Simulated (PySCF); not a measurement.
# C₆H₅F: a look at the electrons, part 2 of 3

For C₆H₅F, the scripts below see where an electron leaves and enters, localise its valence orbitals and treat its π system by CASSCF and NEVPT2.

PySCF 2.14.0; Gaussian basis, gas phase.

## Step 4: Localised orbitals (CAM-B3LYP/def2-svpd)

Input file input.py:

```python
import numpy as np
from pyscf import gto, scf, dft, lo
from pyscf.data.elements import chemcore

def solve(mol, dm0=None, hcore=None):
    mf = (dft.UKS if mol.spin else dft.RKS)(mol, xc='camb3lyp')
    mf.grids.level = 3
    mf = mf.density_fit(auxbasis='def2-universal-jkfit')
    mf.conv_tol, mf.max_cycle = 1e-8, 80
    if hcore is not None:
        mf.get_hcore = lambda *args: hcore
    mf.kernel(dm0)
    if not mf.converged:
        mf = mf.newton().run(mf.mo_coeff, mf.mo_occ, max_cycle=30)
    assert mf.converged, 'SCF not converged'
    return mf

mol = gto.M(atom='''
F      2.27468     0.00008     0.00000
C      0.92396    -0.00011     0.00000
C      0.25494    -1.21010     0.00000
C     -1.12915    -1.20073     0.00000
C     -1.81963     0.00003     0.00000
C     -1.12917     1.20068     0.00000
C      0.25492     1.21008     0.00000
H      0.81459    -2.13216     0.00000
H     -1.66867    -2.13573     0.00000
H     -2.89904     0.00025     0.00000
H     -1.66870     2.13568     0.00000
H      0.81456     2.13215     0.00000
''', basis='def2-svpd', charge=0, spin=0, verbose=4)
mf = solve(mol)
occ_all = mf.mo_coeff[:, mf.mo_occ > 0]
occ = occ_all[:, chemcore(mol):]
pm = lo.PM(mol, occ, pop_method='meta_lowdin')
loc = pm.kernel()
for _ in range(5):
    new, stable = pm.stability_jacobi(return_status=True)
    if stable:
        break
    loc = pm.kernel(new)
fock, s = mf.get_fock(), mf.get_ovlp()
ortho = lo.orth_ao(mol, 'meta_lowdin')
labels = mol.ao_labels(fmt=None)
vir = loc[:, :0]
both = np.hstack([loc, vir])
p = (ortho.T @ s @ both) ** 2
pop = np.array([p[[l[0] == a for l in labels]].sum(0) for a in range(mol.natm)])
spd = np.array([[p[[l[0] == a and l[2][-1] == k for l in labels]].sum(0) for k in 'spd'] for a in range(mol.natm)])
eps = np.einsum('pi,pq,qi->i', both, fock, both)
for i in np.argsort(eps):
    top = np.argsort(-pop[:, i])[:3]
    print('%3d %s %9.4f Eh ' % (i + 1, 'occ' if i < loc.shape[1] else 'vir', eps[i]), '  '.join('%s%d %.3f' % (mol.atom_symbol(a), a + 1, pop[a, i]) for a in top))
np.savez('result.npz', c=both, nocc=loc.shape[1], pop=pop, spd=spd, eps=eps, e=mf.e_tot)
```

On the command line:

```
$ OMP_NUM_THREADS=1 python input.py
```

What it wrote:

```text
[ENV] PYSCF_TMPDIR <dir>
[ENV] PYSCF_MAX_MEMORY 1375
[INPUT] verbose = 4
[INPUT] num. atoms = 12
[INPUT] num. electrons = 50
[INPUT] charge = 0
[INPUT] spin (= nelec alpha-beta = 2S) = 0
[INPUT] symmetry False subgroup None
[INPUT] Mole.unit = angstrom
[INPUT] Symbol           X                Y                Z      unit          X                Y                Z       unit  Magmom
[INPUT]  1 F      2.274680000000   0.000080000000   0.000000000000 AA    4.298522221026   0.000151178090   0.000000000000 Bohr   0.0
[INPUT]  2 C      0.923960000000  -0.000110000000   0.000000000000 AA    1.746031350053  -0.000207869874   0.000000000000 Bohr   0.0
[INPUT]  3 C      0.254940000000  -1.210100000000   0.000000000000 AA    0.481766778197  -2.286757583336   0.000000000000 Bohr   0.0
[INPUT]  4 C     -1.129150000000  -1.200730000000   0.000000000000 AA   -2.133784253553  -2.269050849549   0.000000000000 Bohr   0.0
[INPUT]  5 C     -1.819630000000   0.000030000000   0.000000000000 AA   -3.438602348042   0.000056691784   0.000000000000 Bohr   0.0
[INPUT]  6 C     -1.129170000000   1.200680000000   0.000000000000 AA   -2.133822048075   2.268956363243   0.000000000000 Bohr   0.0
[INPUT]  7 C      0.254920000000   1.210080000000   0.000000000000 AA    0.481728983674   2.286719788814   0.000000000000 Bohr   0.0
[INPUT]  8 H      0.814590000000  -2.132160000000   0.000000000000 AA    1.539352003809  -4.029198453753   0.000000000000 Bohr   0.0
[INPUT]  9 H     -1.668670000000  -2.135730000000   0.000000000000 AA   -3.153329292278  -4.035944776017   0.000000000000 Bohr   0.0
[INPUT] 10 H     -2.899040000000   0.000250000000   0.000000000000 AA   -5.478391624159   0.000472431531   0.000000000000 Bohr   0.0
[INPUT] 11 H     -1.668700000000   2.135680000000   0.000000000000 AA   -3.153385984062   4.035850289711   0.000000000000 Bohr   0.0
[INPUT] 12 H      0.814560000000   2.132150000000   0.000000000000 AA    1.539295312026   4.029179556491   0.000000000000 Bohr   0.0

nuclear repulsion = 270.525057043974
number of shells = 77
number of NR pGTOs = 263
number of NR cGTOs = 183
basis = def2-svpd
ecp = {}

******** <class 'pyscf.df.df_jk.DFRKS'> ********
method = DFRKS
initial guess = minao
damping factor = 0
level_shift factor = 0
DIIS = <class 'pyscf.scf.diis.CDIIS'>
diis_start_cycle = 1
diis_space = 8
diis_damp = 0
SCF conv_tol = 1e-08
SCF conv_tol_grad = None
SCF max_cycles = 80
direct_scf = False
XC library pyscf.dft.libxc version 7.0.0
    S. Lehtola, C. Steigemann, M. J.T. Oliveira, and M. A.L. Marques.,  SoftwareX 7, 1–5 (2018)
XC functionals = camb3lyp
    T. Yanai, D. P. Tew, and N. C. Handy.,  Chem. Phys. Lett. 393, 51 (2004)
radial grids:
    Treutler-Ahlrichs [JCP 102, 346 (1995); DOI:10.1063/1.469408] (M4) radial grids

becke partition: Becke, JCP 88, 2547 (1988); DOI:10.1063/1.454033
pruning grids: <function nwchem_prune at 0x7abd81185ee0>
grids dens level: 3
symmetrized grids: False
atomic radii adjust function: <function treutler_atomic_radii_adjust at 0x7abd811863e0>
small_rho_cutoff = 0
Set gradient conv threshold to 0.0001
Initial guess from minao.
tot grids = 148016
******** <class 'pyscf.df.df.DF'> ********
auxbasis = def2-universal-jkfit
******** <class 'pyscf.df.df.DF'> ********
auxbasis = auxmol.basis = def2-universal-jkfit
init E= -332.446198108478
  HOMO = -0.278547538785802  LUMO = -0.0606917467603045  gap/eV = 5.92816
cycle= 1 E= -331.054575335775  delta_E= 1.39  |g|= 0.469  |ddm|= 11.3
  HOMO = -0.298342722114391  LUMO = 0.0325031863325162  gap/eV = 9.00278
cycle= 2 E= -331.053573467351  delta_E= 0.001  |g|= 0.526  |ddm|= 2.12
  HOMO = -0.309881371618189  LUMO = 0.0225020591415275  gap/eV = 9.04461
cycle= 3 E= -331.101220809504  delta_E= -0.0476  |g|= 0.0568  |ddm|= 0.788
  HOMO = -0.316275571529312  LUMO = 0.0163139972615172  gap/eV = 9.05022
cycle= 4 E= -331.101782909841  delta_E= -0.000562  |g|= 0.0277  |ddm|= 0.217
  HOMO = -0.314035966607098  LUMO = 0.0194897131246359  gap/eV = 9.07570
cycle= 5 E= -331.101966110366  delta_E= -0.000183  |g|= 0.00469  |ddm|= 0.113
  HOMO = -0.313701534922986  LUMO = 0.0194058188146036  gap/eV = 9.06431
cycle= 6 E= -331.101970763819  delta_E= -4.65e-06  |g|= 0.00133  |ddm|= 0.0206
  HOMO = -0.313939231505389  LUMO = 0.0192921486720321  gap/eV = 9.06769
cycle= 7 E= -331.101971229868  delta_E= -4.66e-07  |g|= 0.000313  |ddm|= 0.00648
  HOMO = -0.313899411938697  LUMO = 0.0193051822097532  gap/eV = 9.06696
cycle= 8 E= -331.101971268502  delta_E= -3.86e-08  |g|= 0.000102  |ddm|= 0.00165
  HOMO = -0.31390164392482  LUMO = 0.0193050834589767  gap/eV = 9.06702
cycle= 9 E= -331.101971271459  delta_E= -2.96e-09  |g|= 3.57e-05  |ddm|= 0.000462
  HOMO = -0.3139037680673  LUMO = 0.0193014804292764  gap/eV = 9.06698
Extra cycle  E= -331.101971271728  delta_E= -2.69e-10  |g|= 4.07e-05  |ddm|= 0.000173
converged SCF energy = -331.101971271728

******** <class 'pyscf.lo.pipek.PipekMezey'> ********
conv_tol = 1e-06
conv_tol_grad = None
max_cycle = 100
max_stepsize = 0.05
max_iters = 20
kf_interval = 5
kf_trust_region = 5
ah_start_tol = 1000000000.0
ah_start_cycle = 1
ah_level_shift = 0
ah_conv_tol = 1e-12
ah_lindep = 1e-14
ah_max_cycle = 40
ah_trust_region = 3
init_guess = atomic
algorithm = ciah
pop_method = meta_lowdin
exponent = 2
Set conv_tol_grad to 0.000316228
Init f(x)= 8.1187810104918  |g|= 1.28764
macro= 1  f(x)= 9.7282761668055  delta_f= 1.6095  |g|= 0.937121  4 KF 20 Hx
macro= 2  f(x)= 9.957780647588  delta_f= 0.229504  |g|= 0.158619  4 KF 23 Hx
macro= 3  f(x)= 9.9607609558576  delta_f= 0.00298031  |g|= 0.000641774  2 KF 5 Hx
macro= 4  f(x)= 9.9607609558576  delta_f= 3.55271e-15  |g|= 5.33939e-05  1 KF 1 Hx
macro X = 4  f(x)= 9.9607609558576  |g|= 5.33939e-05  8 intor 11 KF 49 Hx
PipekMezey is stable in the Jacobi stability analysis
  1 occ   -0.9746 Eh  F1 0.689  C2 0.306  C7 0.001
  6 occ   -0.9481 Eh  F1 0.997  C2 0.002  C7 0.001
  5 occ   -0.7092 Eh  C2 0.506  C3 0.485  C4 0.002
 16 occ   -0.7091 Eh  C2 0.506  C7 0.485  C6 0.002
  2 occ   -0.6850 Eh  C3 0.498  C4 0.490  C2 0.005
  3 occ   -0.6850 Eh  C7 0.498  C6 0.490  C2 0.005
 13 occ   -0.6790 Eh  C6 0.498  C5 0.493  H12 0.002
  4 occ   -0.6789 Eh  C4 0.498  C5 0.493  H8 0.002
 15 occ   -0.5824 Eh  C3 0.557  H8 0.433  C2 0.004
 12 occ   -0.5824 Eh  C7 0.557  H12 0.433  C2 0.004
  7 occ   -0.5784 Eh  C4 0.554  H9 0.438  C3 0.002
 11 occ   -0.5784 Eh  C6 0.554  H11 0.438  C7 0.002
  8 occ   -0.5741 Eh  C5 0.552  H10 0.439  C6 0.002
 10 occ   -0.5153 Eh  F1 0.962  C2 0.024  C3 0.005
  9 occ   -0.5076 Eh  F1 0.985  C2 0.007  C7 0.004
 17 occ   -0.3773 Eh  C3 0.510  C4 0.220  C2 0.215
 18 occ   -0.3772 Eh  C7 0.510  C6 0.221  C2 0.215
 14 occ   -0.3682 Eh  C5 0.506  C4 0.221  C6 0.220
```

It took 26 s on 1 thread of Intel Xeon Platinum 8488C (Sapphire Rapids), shared host; peak memory 0.76 GiB.

## Step 5: Analysis of result.npz

Pipek–Mezey orbitals, occupied:

- σ bond F1–C2 (F1 69 %, C2 31 %; −26.5 eV)
- lone pair on F1 (sp0.4-type) (F1 100 %; −25.8 eV)
- σ bond C2–C3 (C2 51 %, C3 48 %; −19.3 eV)
- σ bond C2–C7 (C2 51 %, C7 48 %; −19.3 eV)
- σ bond C3–C4 (C3 50 %, C4 49 %; −18.6 eV)
- σ bond C7–C6 (C7 50 %, C6 49 %; −18.6 eV)
- σ bond C6–C5 (C6 50 %, C5 49 %; −18.5 eV)
- σ bond C4–C5 (C4 50 %, C5 49 %; −18.5 eV)
- σ bond C3–H8 (C3 56 %, H8 43 %; −15.8 eV)
- σ bond C7–H12 (C7 56 %, H12 43 %; −15.8 eV)
- σ bond C4–H9 (C4 55 %, H9 44 %; −15.7 eV)
- σ bond C6–H11 (C6 55 %, H11 44 %; −15.7 eV)
- σ bond C5–H10 (C5 55 %, H10 44 %; −15.6 eV)
- lone pair on F1 (p-type) (F1 96 %; −14.0 eV)
- lone pair on F1 (p-type) (F1 98 %; −13.8 eV)
- delocalised π orbital over C3, C4 and C2 (C3 51 %, C4 22 %, C2 22 %; −10.3 eV)
- delocalised π orbital over C7, C6 and C2 (C7 51 %, C6 22 %, C2 22 %; −10.3 eV)
- delocalised π orbital over C5, C4 and C6 (C5 51 %, C4 22 %, C6 22 %; −10.0 eV)

(Continued in part 3 of 3.)
